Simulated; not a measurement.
## TiMoC2: single point with PBE

Crystal: TiMoC2.

```
Mo Ti C
1.0
     1.53210    0.88456    5.05670
    -1.53210    0.88456    5.05670
     0.00000   -1.76911    5.05670
Mo Ti C
1 1 2
Direct
  0.51087 0.48670 0.50095
  0.00306 0.98833 0.01232
  0.26204 0.24251 0.25066
  0.72220 0.75848 0.76331
```

The cell comes from a database or a generator and needn't be the stable form of this composition.

The cell isn't the ideal one: atoms moved at random, drawn with an rms of 0.05 Å.

```json
{
 "Program": "unnamed code",
 "Task": "single point",
 "Functional": "PBE",
 "Potentials or basis": "built-in PAW",
 "Cutoff": "420 eV (not typed: the program's choice for these potentials)",
 "k mesh": "10 × 10 × 10",
 "Occupations": "fermi-dirac, width 0.05 eV",
 "Spin": "no spin polarisation"
}
```

The pressure is -1.5 GPa, the largest force is 1.165 eV/Å and the band gap on the k mesh is none (metal or under the smearing width).

Forces in eV/Å, atoms in the order of the input:
```
Mo  -0.420 -0.053  0.213
Ti  -0.437  0.000 -0.260
C   -0.220 -0.292 -0.234
C    1.077  0.345  0.282
```

Stress tensor (GPa, compression positive):
```
-1.78 -0.19 -0.21
-0.19 -1.64 -0.01
-0.21 -0.01 -0.95
```

Levels at points of the mesh, in eV from the Fermi level:
```tsv
k point	band 15	band 16	band 17	band 18	band 19	band 20
(0.00, 0.00, 0.00)	-1.25	-1.21	-0.10	0.18	0.45	0.56
(0.00, 0.00, -0.50)	-3.73	-2.88	-0.68	0.45	1.44	2.43
(0.00, -0.50, 0.00)	-3.79	-2.91	-0.68	0.49	1.44	2.43
(0.00, -0.50, -0.50)	-3.54	-1.21	-1.08	1.28	1.62	1.66
(-0.50, 0.00, 0.00)	-3.61	-2.74	-0.58	0.37	1.44	2.44
(-0.50, 0.00, -0.50)	-3.67	-1.17	-1.06	1.29	1.54	1.65
(-0.50, -0.50, 0.00)	-3.67	-1.19	-1.03	1.30	1.54	1.65
(-0.50, -0.50, -0.50)	-2.76	-2.68	-0.69	-0.50	0.90	1.01
```

It took 23 s on 2 threads of Intel(R) Xeon(R) Processor @ 2.70GHz (shared host), peak memory 0.72 GiB.
